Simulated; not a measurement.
# LiNbO3: Zn on a Li site

Aim: put Zn on a Li site into a supercell of LiNbO3 (R-3c host), relax it, and see where its spin, its levels and any extra charge sit.

Method: DFT PBE, scalar-relativistic, plane waves, PAW.

## Step 1: Starting point

The structure is trigonal, space group R-3c (No. 167). Conventional cell: a = 5.138 Å, b = 5.138 Å, c = 13.499 Å, α = 90.00°, β = 90.00°, γ = 120.00°. Li (site symmetry 32) has 3 O at 1.92 Å in its first shell of neighbours. Nb (site symmetry -3) is surrounded by 6 O at 1.97 Å. O (site symmetry 2) is surrounded by 1 Li at 1.92 Å and 2 Nb at 1.97 Å.

Structure file:

```xyz
40
Lattice="-5.1378 -2.9663 4.4996 5.1378 -2.9663 4.4996 0.0000 5.9326 4.4996" Properties=species:S:1:pos:R:3 pbc="T T T"
Li    0.0000    0.0000    3.3747
Li    0.0000   -2.9663    7.8742
Li   -2.5689    1.4832    7.8742
Li    2.5689    1.4832    7.8742
Li   -2.5689   -1.4832    5.6245
Li    2.5689   -1.4832    5.6245
Li    0.0000    2.9663    5.6245
Li    0.0000    0.0000   10.1240
Nb    0.0000    0.0000    0.0000
Nb    0.0000   -2.9663    4.4996
Nb   -2.5689    1.4832    4.4996
Nb    2.5689    1.4832    4.4996
Nb   -2.5689   -1.4832    2.2498
Nb    2.5689   -1.4832    2.2498
Nb    0.0000    2.9663    2.2498
Nb    0.0000    0.0000    6.7494
O    -0.6456   -1.4832    5.6245
O     4.4922   -1.4832    5.6245
O     1.9233    2.9663    5.6245
O     1.9233    0.0000   10.1240
O    -3.5306    0.1825    5.6245
O     1.6072    0.1825    5.6245
O    -0.9617    4.6320    5.6245
O    -0.9617    1.6657   10.1240
O    -3.5306   -3.1488    5.6245
O     1.6072   -3.1488    5.6245
O    -0.9617    1.3007    5.6245
O    -0.9617   -1.6657   10.1240
O     0.9617   -1.6657    3.3747
O     0.9617   -4.6320    7.8742
O    -1.6072   -0.1825    7.8742
O     3.5306   -0.1825    7.8742
O    -1.9233    0.0000    3.3747
O    -1.9233   -2.9663    7.8742
O    -4.4922    1.4832    7.8742
O     0.6456    1.4832    7.8742
O     0.9617    1.6657    3.3747
O     0.9617   -1.3007    7.8742
O    -1.6072    3.1488    7.8742
O     3.5306    3.1488    7.8742
```

The runs take a perfect supercell of 40 atoms; the defect goes to fractional position (0.250, 0.250, 0.250).

## Step 2: The perfect supercell

File input.yaml:

```yaml
crystal:
  lattice:
    - [-5.1378, -2.96631, 4.499567]
    - [5.1378, -2.96631, 4.499567]
    - [0.0, 5.93262, 4.499567]
  atoms:
    - { symbol: Li, position: [0.25, 0.25, 0.25] }
    - { symbol: Li, position: [0.75, 0.75, 0.25] }
    - { symbol: Li, position: [0.75, 0.25, 0.75] }
    - { symbol: Li, position: [0.25, 0.75, 0.75] }
    - { symbol: Li, position: [0.75, 0.25, 0.25] }
    - { symbol: Li, position: [0.25, 0.75, 0.25] }
    - { symbol: Li, position: [0.25, 0.25, 0.75] }
    - { symbol: Li, position: [0.75, 0.75, 0.75] }
    - { symbol: Nb, position: [0.0, 0.0, 0.0] }
    - { symbol: Nb, position: [0.5, 0.5, 0.0] }
    - { symbol: Nb, position: [0.5, 0.0, 0.5] }
    - { symbol: Nb, position: [0.0, 0.5, 0.5] }
    - { symbol: Nb, position: [0.5, 0.0, 0.0] }
    - { symbol: Nb, position: [0.0, 0.5, 0.0] }
    - { symbol: Nb, position: [0.0, 0.0, 0.5] }
    - { symbol: Nb, position: [0.5, 0.5, 0.5] }
    - { symbol: O, position: [0.562825, 0.437175, 0.25] }
    - { symbol: O, position: [0.062825, 0.937175, 0.25] }
    - { symbol: O, position: [0.062825, 0.437175, 0.75] }
    - { symbol: O, position: [0.562825, 0.937175, 0.75] }
    - { symbol: O, position: [0.75, 0.062825, 0.437175] }
    - { symbol: O, position: [0.25, 0.562825, 0.437175] }
    - { symbol: O, position: [0.25, 0.062825, 0.937175] }
    - { symbol: O, position: [0.75, 0.562825, 0.937175] }
    - { symbol: O, position: [0.937175, 0.25, 0.062825] }
    - { symbol: O, position: [0.437175, 0.75, 0.062825] }
    - { symbol: O, position: [0.437175, 0.25, 0.562825] }
    - { symbol: O, position: [0.937175, 0.75, 0.562825] }
    - { symbol: O, position: [0.25, 0.437175, 0.062825] }
    - { symbol: O, position: [0.75, 0.937175, 0.062825] }
    - { symbol: O, position: [0.75, 0.437175, 0.562825] }
    - { symbol: O, position: [0.25, 0.937175, 0.562825] }
    - { symbol: O, position: [0.437175, 0.062825, 0.25] }
    - { symbol: O, position: [0.937175, 0.562825, 0.25] }
    - { symbol: O, position: [0.937175, 0.062825, 0.75] }
    - { symbol: O, position: [0.437175, 0.562825, 0.75] }
    - { symbol: O, position: [0.062825, 0.25, 0.437175] }
    - { symbol: O, position: [0.562825, 0.75, 0.437175] }
    - { symbol: O, position: [0.562825, 0.25, 0.937175] }
    - { symbol: O, position: [0.062825, 0.75, 0.937175] }
basis:
  ecutwfc: 420
  fft_grid_basis: typed
kpoints:
  mp_grid: { grid: [3, 3, 3] }
hamiltonian:
  xc: pbe
  pseudopotentials: { kind: paw }
scf:
  occupations: { method: gaussian, width: 0.05 }
output:
  forces: true
  stress: false
  eigenvalues: true
  bader: false
  write_density: true
  volumetric_format: npy
```

Run with:

```console
$ dft run input.yaml --threads 4 --pin off --max-ram 10240MiB --backend cpu --events-out ev --progress --plain --runs-dir out
```

Standard output, cut to the lines that bear on the results:

```text
Warning: RAYON_NUM_THREADS=4 ignored (pool sized by the plan → 4); use --threads N
[...]
Pseudopotentials: kind: paw
Pseudopotential: Li, paw, valence charge 3, recommended cutoff 420 eV (normal), Li.paw
Pseudopotential: Nb, paw, valence charge 13, recommended cutoff 420 eV (normal), Nb.paw
Pseudopotential: O, paw, valence charge 6, recommended cutoff 420 eV (normal), O.paw
Functional definition: PBE
[...]
Crystal: 40 atoms, lattice volume = 411.449 Å³
Basis set: ecut = 420 eV, 8037 PW (Γ), exchange–correlation on 100×100×100 points (8 copies of the dense FFT grid, shifted against one another)
Bands: 176, of which v1, the nominal top of the filled ones, is band 136 counted from 1 (135 counted from 0)
[...]
SCF iter   6: F=-51716.074155 eV  HF=-51716.074155 eV  |F-HF|=3.14e-8  |Δ(HF+E_count)|=   2.66e-7  Δρ=3.14e-6  dr2=2.31e-8  ethr=3.68e-11  ⟨swp⟩=7.7  Hψ=3478  notcnv=0
[...]
SCF converged after 6 iterations
Free energy (F): -51716.074155 eV
[...]
E sigma→0 (E₀):  -51716.074155 eV
Fermi energy:    9.190924 eV
[...]
--- Forces (eV/Å), atoms counted from 1 ---
  atom   1  Li     0.00000000    -0.00000000    -0.00000000
  atom   2  Li     0.00000000     0.00000000    -0.00000000
  atom   3  Li     0.00000000    -0.00000000     0.00000000
  atom   4  Li     0.00000000    -0.00000000    -0.00000000
  atom   5  Li    -0.00000000     0.00000000    -0.00000000
  atom   6  Li    -0.00000000     0.00000000     0.00000000
  atom   7  Li    -0.00000000     0.00000000    -0.00000000
  atom   8  Li    -0.00000000     0.00000000     0.00000000
[...]
--- Band table (eV; the first three rows and the last of 6) ---
[...]
```

Wall time 6.8 s (4 threads of Intel Xeon Platinum 8488C (Sapphire Rapids), shared host); peak memory 1.9 GiB.

## Step 3: Relaxing the defect cell

Atoms within 3.2 Å of the site are nudged at random by about 0.03 Å, and the nearest get small starting moments, so that symmetry and spin can break.

File input.yaml:

```yaml
crystal:
  lattice:
    - [-5.1378, -2.96631, 4.499567]
    - [5.1378, -2.96631, 4.499567]
    - [0.0, 5.93262, 4.499567]
  atoms:
    - { symbol: Zn, position: [0.2510223259, 0.2540852626, 0.2462477779], spin: 0.5 }
    - { symbol: Li, position: [0.75, 0.75, 0.25] }
    - { symbol: Li, position: [0.75, 0.25, 0.75] }
    - { symbol: Li, position: [0.25, 0.75, 0.75] }
    - { symbol: Li, position: [0.75, 0.25, 0.25] }
    - { symbol: Li, position: [0.25, 0.75, 0.25] }
    - { symbol: Li, position: [0.25, 0.25, 0.75] }
    - { symbol: Li, position: [0.75, 0.75, 0.75] }
    - { symbol: Nb, position: [0.0, 0.0, 0.0] }
    - { symbol: Nb, position: [0.4982611528, 0.4952993381, -0.0056052459] }
    - { symbol: Nb, position: [0.5014068266, 0.0047674007, 0.4951334817] }
    - { symbol: Nb, position: [-0.0021919857, 0.4974609666, 0.5022200332] }
    - { symbol: Nb, position: [0.4930359641, 0.002018328, 0.006095668] }
    - { symbol: Nb, position: [-0.0096050703, 0.5044911327, -0.0088518475] }
    - { symbol: Nb, position: [-0.0023888458, -0.001005229, 0.4925735476] }
    - { symbol: Nb, position: [0.5, 0.5, 0.5] }
    - { symbol: O, position: [0.5594048319, 0.4393015699, 0.2587926824] }
    - { symbol: O, position: [0.0554218955, 0.9399167248, 0.2473883018] }
    - { symbol: O, position: [0.062825, 0.437175, 0.75] }
    - { symbol: O, position: [0.562825, 0.937175, 0.75] }
    - { symbol: O, position: [0.75, 0.062825, 0.437175] }
    - { symbol: O, position: [0.2518811608, 0.5600993663, 0.4397459495] }
    - { symbol: O, position: [0.2426838546, 0.0647232112, 0.9370256631] }
    - { symbol: O, position: [0.75, 0.562825, 0.937175] }
    - { symbol: O, position: [0.9420712781, 0.2488596885, 0.0652502803] }
    - { symbol: O, position: [0.437175, 0.75, 0.062825] }
    - { symbol: O, position: [0.4424652884, 0.2559448705, 0.561373942] }
    - { symbol: O, position: [0.937175, 0.75, 0.562825] }
    - { symbol: O, position: [0.2443737721, 0.4334149573, 0.0622254918], spin: 0.5 }
    - { symbol: O, position: [0.75, 0.937175, 0.062825] }
    - { symbol: O, position: [0.75, 0.437175, 0.562825] }
    - { symbol: O, position: [0.25, 0.937175, 0.562825] }
    - { symbol: O, position: [0.4336339864, 0.0629015736, 0.2547769186], spin: 0.5 }
    - { symbol: O, position: [0.937175, 0.562825, 0.25] }
    - { symbol: O, position: [0.937175, 0.062825, 0.75] }
    - { symbol: O, position: [0.437175, 0.562825, 0.75] }
    - { symbol: O, position: [0.0655783418, 0.2462217346, 0.4398121151], spin: 0.5 }
    - { symbol: O, position: [0.562825, 0.75, 0.437175] }
    - { symbol: O, position: [0.562825, 0.25, 0.937175] }
    - { symbol: O, position: [0.062825, 0.75, 0.937175] }
magnetization:
  spin_polarized: true
basis:
  ecutwfc: 420
  fft_grid_basis: typed
kpoints:
  mp_grid: { grid: [3, 3, 3] }
hamiltonian:
  xc: pbe
  pseudopotentials: { kind: paw }
scf:
  occupations: { method: gaussian, width: 0.05 }
output:
  forces: true
  stress: false
  eigenvalues: false
  bader: false
  write_density: false
  volumetric_format: npy
  populations: true
relax:
  adjacent_minimum: "off"
  max_steps: 30
  f_tol: 0.05
```

Run with:

```console
$ dft run input.yaml --threads 4 --pin off --max-ram 10240MiB --backend cpu --events-out ev --progress --plain --runs-dir out
```

Standard output:

```text
settings of this run that can trade accuracy for cost: output.eigenvalues: false. Do not mix this run's numbers with those of runs without the same settings; the input reference describes each key
Warning: RAYON_NUM_THREADS=4 ignored (pool sized by the plan → 4); use --threads N
Engine: dft, x86_64-unknown-linux-gnu
[... 1 set-up line as earlier in the session ...]
Pseudopotential: Zn, paw, valence charge 12, recommended cutoff 420 eV (normal), Zn.paw
[... 4 set-up lines as earlier in the session ...]
  parameter kappa = 0.804
  parameter beta = 0.06672455060314922
  exchange = pbe_x(kappa = kappa, mu = beta*pi^2/3)
  correlation = pbe_c(beta = beta)
Crystal: 40 atoms, lattice volume = 411.449 Å³
Basis set: ecut = 420 eV, 8037 PW (Γ), exchange–correlation on 100×100×100 points (8 copies of the dense FFT grid, shifted against one another)
Bands: 182, of which v1, the nominal top of the filled ones, is band 141 counted from 1 (140 counted from 0)
Symmetry: 1 space group operations
Space group: P1 (ITA 1), of the structure as read, at distance tolerance 7.4e-5 Å
Magnetic group: BNS 1.1 (UNI 1), of the structure as read, at distance tolerance 7.4e-5 Å
k-points: 14 of 27 (time reversal used)
Non-local potential: Zn, projectors of the file, l = 0: 2, l = 1: 2, l = 2: 3, l = 3: 1
Non-local potential: Li, projectors of the file, l = 0: 3, l = 1: 2, l = 2: 1
Non-local potential: Nb, projectors of the file, l = 0: 3, l = 1: 2, l = 2: 2, l = 3: 1
Non-local potential: O, projectors of the file, l = 0: 2, l = 1: 2, l = 2: 1
PAW form: soft (Blöchl's): semilocal exchange-correlation on the pseudo side does not see the compensation charge
PAW one-centre angular grid: Zn, 590 points (default); XC on 64 Gauss nodes
PAW one-centre angular grid: Li, 110 points (default); XC on 64 Gauss nodes
PAW one-centre angular grid: Nb, 590 points (default); XC on 64 Gauss nodes
PAW one-centre angular grid: O, 110 points (default); XC on 64 Gauss nodes
Initial density: superposition of atomic densities (chi_scale 0.1, normalization cell, long waves kept (reshape's long-wave potential 0.20 eV rms))
Starting moments: Σ|m| = 2 μB on 4 of 40 sites
Initial wavefunctions: pseudopotential atomic-orbital guess
Functional: x = pbe(κ = 0.804, μ = 0.2195149727645171), c = pbe(β = 0.06672455060314922)
SCF iter   1: F=—  HF=-54827.339996 eV  |F-HF|=—  |Δ(HF+E_count)|=         —  Δρ=5.48e-2 (↑4.87e-2 ↓5.48e-2)  dr2=4.02e1  dr2_m=8.89e-1  M=0.056 μB ∫|m|=0.464 μB  β_m=0.30  ethr=3.10e-3  ⟨swp⟩=5.2  Hψ=18758  notcnv=0  defer=193
Mixer restart at iter 1: flushing history
preconditioner: auto → Kerker (q_TF=auto, 2.560 Å⁻¹)  [metal: Δε(μ)=0.004 eV  Ē_g=12.941 eV  σ=0.050 eV  W_gap=0.04  n_scr=110 (ndim 8)  ℏωp=26.1 eV  f_vac=0.000  D(μ)=8.94/eV (n_scr^D=56)]
spin=Collinear: Kerker preconditioning applied to the charge; magnetization (m = ρ↑ − ρ↓) channel mixes plain (no charge-response kernel on spin).
SCF iter   2: F=—  HF=-54823.266783 eV  |F-HF|=—  |Δ(HF+E_count)|=    4.07e0  Δρ=3.23e-2 (↑2.71e-2 ↓3.23e-2)  dr2=1.12e1  dr2_m=4.79e-1  M=0.024 μB ∫|m|=0.362 μB  β_m=0.45  ethr=3.10e-3  ⟨swp⟩=2.2  Hψ=8288  notcnv=0  defer=938
SCF iter   3: F=—  HF=-54825.711434 eV  |F-HF|=—  |Δ(HF+E_count)|=    2.44e0  Δρ=1.51e-2 (↑1.23e-2 ↓1.51e-2)  dr2=1.50e0  dr2_m=8.50e-2  M=-0.013 μB ∫|m|=0.193 μB  β_m=0.70  ethr=3.10e-3  ⟨swp⟩=2.5  Hψ=8473  notcnv=0  defer=948
SCF iter   4: F=—  HF=-54826.996915 eV  |F-HF|=—  |Δ(HF+E_count)|=    1.29e0  Δρ=4.10e-3 (↑4.10e-3 ↓4.09e-3)  dr2=1.99e-1  dr2_m=7.28e-4  M=-0.024 μB ∫|m|=0.056 μB  β_m=0.65  ethr=5.33e-4  ⟨swp⟩=2.0  Hψ=8930  notcnv=0  defer=955
[... 99 lines left out ...]
    - { symbol: Li, position: [0.7112711092860463, 0.7106316205583111, 0.710852256809513] }
    - { symbol: Nb, position: [-0.0005399441702671669, 0.0012209223089706487, 0.000378322970503359] }
    - { symbol: Nb, position: [0.5029900511348696, 0.4998944175529198, -0.00618573939584155] }
    - { symbol: Nb, position: [0.49797036384137716, -0.008869796370065575, 0.5018997945158692] }
    - { symbol: Nb, position: [-0.006657955815266348, 0.49978623113714654, 0.5004498049053209] }
    - { symbol: Nb, position: [0.5053381358104683, -0.006416931761803801, -0.0034242786153269866] }
    - { symbol: Nb, position: [-0.003200611898165673, 0.5060340849877781, -0.0042861932185702944] }
    - { symbol: Nb, position: [-0.009241223025585638, -0.0031163632072721825, 0.5050861414073281] }
    - { symbol: Nb, position: [0.49192051268703146, 0.49473454222825647, 0.4972192422851806] }
    - { symbol: O, position: [0.5756100931163868, 0.44881890070351055, 0.25618503209629917] }
    - { symbol: O, position: [0.07720043854390762, 0.9504788593692887, 0.2586368179501668] }
    - { symbol: O, position: [0.07765444949843209, 0.4488472858017248, 0.7556250678268608] }
    - { symbol: O, position: [0.5816683658812963, 0.946554103048443, 0.7551995361856845] }
    - { symbol: O, position: [0.755658709588453, 0.08321692046856638, 0.4482778268560037] }
    - { symbol: O, position: [0.2548431647405768, 0.5824058102852083, 0.4468908101302284] }
    - { symbol: O, position: [0.25785827273519246, 0.0782780506914979, 0.9499884314223235] }
    - { symbol: O, position: [0.7548232082631773, 0.5818298798403173, 0.9452422303391581] }
    - { symbol: O, position: [0.9485018446610363, 0.2581967965115518, 0.07808584510511563] }
    - { symbol: O, position: [0.4477150241476363, 0.7566229637750219, 0.08041006674042345] }
    - { symbol: O, position: [0.44877732752771715, 0.2560234829625001, 0.5805492757602144] }
    - { symbol: O, position: [0.9472168997451402, 0.7563422514376801, 0.5812544684960002] }
    - { symbol: O, position: [0.2560573152385204, 0.4483510429122453, 0.07886551948103543] }
    - { symbol: O, position: [0.7562226385424482, 0.9472204645264184, 0.08017050096504419] }
    - { symbol: O, position: [0.7548646333208204, 0.44986586744540036, 0.5793337256849512] }
    - { symbol: O, position: [0.25652275132616337, 0.9497373488920053, 0.5783101512467069] }
    - { symbol: O, position: [0.44857570042000044, 0.08102155729701677, 0.25758879241092203] }
    - { symbol: O, position: [0.9467124474437328, 0.577462557648939, 0.2569330679934719] }
    - { symbol: O, position: [0.9472935277016954, 0.08094544136624471, 0.7563099142368802] }
    - { symbol: O, position: [0.4460663374973141, 0.58151928933912, 0.7552192926579866] }
    - { symbol: O, position: [0.08372890635814362, 0.25735031060387764, 0.44838697045796116] }
    - { symbol: O, position: [0.5828724706912741, 0.7561146900405722, 0.4482130285138408] }
    - { symbol: O, position: [0.5782283804657842, 0.2565721720955616, 0.9491636121125571] }
    - { symbol: O, position: [0.07958599359687502, 0.7573519825359287, 0.9482820022509858] }
--- Löwdin populations: 40 sites ---
  site symbol       q [e]    m [muB]
     0     Zn     10.4726     0.0000
     1     Li      2.2605     0.0000
     2     Li      2.2603    -0.0000
     3     Li      2.2605     0.0000
     4     Li      2.2668    -0.0000
     5     Li      2.2668    -0.0000
     6     Li      2.2666     0.0000
     7     Li      2.2608     0.0000
     8     Nb     11.5356    -0.0000
     9     Nb     11.5225    -0.0000
    10     Nb     11.5070    -0.0000
    11     Nb     11.5120     0.0000
    12     Nb     11.5204    -0.0000
    13     Nb     11.5291    -0.0000
    14     Nb     11.5137    -0.0000
    15     Nb     11.5141     0.0000
    16      O      6.7032    -0.0000
    17      O      6.7398     0.0000
    18      O      6.6957    -0.0000
    19      O      6.6732    -0.0000
    20      O      6.6936     0.0000
    21      O      6.7041     0.0000
    22      O      6.7423     0.0000
    23      O      6.6759     0.0000
    24      O      6.7381     0.0000
    25      O      6.6932    -0.0000
    26      O      6.6976     0.0000
    27      O      6.6707    -0.0000
    28      O      6.7814     0.0000
    29      O      6.6841    -0.0000
    30      O      6.6931     0.0000
    31      O      6.6904     0.0000
    32      O      6.7823    -0.0000
    33      O      6.6994    -0.0000
    34      O      6.6873    -0.0000
    35      O      6.7021    -0.0000
    36      O      6.7818    -0.0000
    37      O      6.6962     0.0000
    38      O      6.6980    -0.0000
    39      O      6.6880    -0.0000
  spilling = 0.005407 (of n_electrons = 281.000000)
settings of this run that can trade accuracy for cost: output.eigenvalues: false. Do not mix this run's numbers with those of runs without the same settings; the input reference describes each key
```

Wall time 18 min (4 threads of Intel Xeon Platinum 8488C (Sapphire Rapids), shared host); peak memory 3 GiB.

| step | energy from step 1 (eV) | largest force component (eV/Å) |
| --- | --- | --- |
| 1 | 0.000 | 3.594 |
| 2 | -0.788 | 0.512 |
| 3 | -0.841 | 0.367 |
| 4 | -0.877 | 0.088 |
| 5 | -0.927 | 0.285 |
| 6 | -0.966 | 0.461 |
| 7 | -1.156 | 0.486 |
| 8 | -1.326 | 0.467 |
| 9 | -1.422 | 0.338 |
| 10 | -1.369 | 1.126 |
| 11 | -1.474 | 0.062 |
| 12 | -1.476 | 0.087 |
| 13 | -1.476 | 0.141 |
| 14 | -1.478 | 0.069 |
| 15 | -1.478 | 0.064 |
| 16 | -1.478 | 0.069 |
| 17 | -1.478 | 0.074 |
| 18 | -1.479 | 0.041 |
| 19 | -1.480 | 0.014 |

[end of part 1 of 4]
